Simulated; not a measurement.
**Molecular dynamics of ThB2Ru3**

input.yaml

```yaml
crystal:
  lattice:
    - [5.618639, 0.0, 0.0]
    - [-2.80932, 4.865884, 0.0]
    - [0.0, 0.0, 6.240674]
  atoms:
    - { symbol: Th, position: [-0.0033406, -0.02069709, 0.01316314] }
    - { symbol: B, position: [0.34212225, 0.65391764, 0.04075308] }
    - { symbol: B, position: [0.85999845, 0.4235328, -0.01511082] }
    - { symbol: Ru, position: [0.53825301, 0.00623692, 0.28816252] }
    - { symbol: Ru, position: [0.48498507, 0.45909929, 0.27471578] }
    - { symbol: Ru, position: [0.00521389, 0.57119831, 0.2848938] }
    - { symbol: Th, position: [0.01340961, 0.00063329, 0.53517117] }
    - { symbol: B, position: [0.37742991, 0.69684801, 0.46980406] }
    - { symbol: B, position: [0.74478954, 0.34759956, 0.46922627] }
    - { symbol: Ru, position: [0.47803306, -0.06164262, 0.81527371] }
    - { symbol: Ru, position: [0.41788231, 0.41590272, 0.76455613] }
    - { symbol: Ru, position: [-0.01334147, 0.44345608, 0.71620458] }
basis:
  ecutwfc: 420.0
kpoints:
  mp_grid: { grid: [2, 2, 2] }
hamiltonian:
  xc: pbe
scf:
  occupations: { method: fermi_dirac, width: 0.36 }
  lower_state_search: "off"
md:
  timestep: 0.75
  n_steps: 329
  ensemble: nvt_langevin
  temperature: 3360.0
  initial_velocities: maxwell_boltzmann
  seed: 608879
  friction: 0.02
  temperature_schedule:
    - { n_steps: 247, end_temperature: 300.0 }
    - { n_steps: 82, end_temperature: 300.0 }
```

Run as:

```bash
$ dft run input.yaml --threads 1 --pin off --max-ram 3072MiB --backend cpu --events-out ev --progress --plain --runs-dir out
```

It goes on from the last frame of an earlier run, with new velocities.

Output, in part (step lines):

```
md step     0: t =     0.00 fs  T =  3080.0 K (target 3360.0 K)  F+E_penalty+E_count = -62365.00399795 eV  E_kin = 4.777450 eV  (8 SCF iters)
md step     1: t =     0.75 fs  T =  3193.2 K (target 3353.8 K)  F+E_penalty+E_count = -62364.82144567 eV  E_kin = 4.953072 eV  (7 SCF iters)
md step     2: t =     1.50 fs  T =  3045.9 K (target 3341.4 K)  F+E_penalty+E_count = -62364.66428440 eV  E_kin = 4.724519 eV  (7 SCF iters)
md step     3: t =     2.25 fs  T =  3070.2 K (target 3329.0 K)  F+E_penalty+E_count = -62364.54721936 eV  E_kin = 4.762301 eV  (7 SCF iters)
md step     4: t =     3.00 fs  T =  2843.8 K (target 3316.6 K)  F+E_penalty+E_count = -62364.48630687 eV  E_kin = 4.411145 eV  (7 SCF iters)
md step     5: t =     3.75 fs  T =  2876.8 K (target 3304.3 K)  F+E_penalty+E_count = -62364.47920788 eV  E_kin = 4.462222 eV  (5 SCF iters)
md step     6: t =     4.50 fs  T =  3038.2 K (target 3291.9 K)  F+E_penalty+E_count = -62364.51787979 eV  E_kin = 4.712557 eV  (5 SCF iters)
md step     7: t =     5.25 fs  T =  3067.6 K (target 3279.5 K)  F+E_penalty+E_count = -62364.60386069 eV  E_kin = 4.758142 eV  (5 SCF iters)
[... lines left out ...]
md step   328: t =   246.00 fs  T =   729.8 K (target 300.0 K)  F+E_penalty+E_count = -62370.03238042 eV  E_kin = 1.131971 eV  (4 SCF iters)
md step   329: t =   246.75 fs  T =   764.7 K (target 300.0 K)  F+E_penalty+E_count = -62370.03367267 eV  E_kin = 1.186186 eV  (6 SCF iters)
```

The steps, from the saved trajectory:

| time (fs) | T (K) | potential energy less start (eV) |
| --- | --- | --- |
| 0.0 | 3080 | 0.000 |
| 8.2 | 3236 | -0.105 |
| 16.5 | 3476 | -1.184 |
| 24.8 | 3950 | -1.375 |
| 33.0 | 3878 | -0.756 |
| 41.2 | 1947 | 1.847 |
| 49.5 | 2504 | 0.360 |
| 57.8 | 3337 | -1.543 |
| 66.0 | 3571 | -1.804 |
| 74.2 | 3522 | -1.925 |
| 82.5 | 3876 | -2.127 |
| 90.8 | 3655 | -2.390 |
| 99.0 | 2725 | -1.437 |
| 107.2 | 2913 | -0.919 |
| 115.5 | 3138 | -1.358 |
| 123.8 | 2681 | -2.015 |
| 132.0 | 2739 | -3.340 |
| 140.2 | 2351 | -3.244 |
| 148.5 | 1693 | -2.838 |
| 156.8 | 1936 | -3.769 |
| 165.0 | 1512 | -3.262 |
| 173.2 | 1509 | -3.731 |
| 181.5 | 1455 | -4.204 |
| 189.8 | 1083 | -3.965 |
| 198.0 | 916 | -4.097 |
| 206.2 | 771 | -4.245 |
| 214.5 | 750 | -4.393 |
| 222.8 | 800 | -4.656 |
| 231.0 | 947 | -4.912 |
| 239.2 | 805 | -5.026 |

The run went to its last step. The schedule's set-point averaged 556 K over the second half and the system 1408 K, so it lags behind the ramp. A run of 0.25 ps of so small a system gives no equilibrium averages. Limits of this set-up: coarse k mesh.

Mean squared displacements from the first frame to the last, about the centre of mass: Th 0.02 Å², B 0.45 Å², Ru 0.21 Å².

Last frame:

```xyz
12
Lattice="5.6186 0.0000 0.0000 -2.8093 4.8659 0.0000 0.0000 0.0000 6.2407" Properties=species:S:1:pos:R:3
Th 0.028 -0.104 -0.182
B 0.412 2.817 -0.110
B 2.885 1.381 -0.161
Ru 2.815 -0.378 1.422
Ru 1.711 2.277 1.541
Ru -1.119 1.976 1.360
Th 0.154 -0.198 2.976
B 0.167 2.852 3.079
B 3.210 1.189 2.973
Ru 2.892 -0.221 4.621
Ru 1.586 2.132 4.511
Ru -1.122 2.240 4.566
```

The run took 20 min on 1 thread of AMD EPYC 7R43 64-Core Processor (Zen 3), with other jobs on the host, peak memory 0.7 GiB.
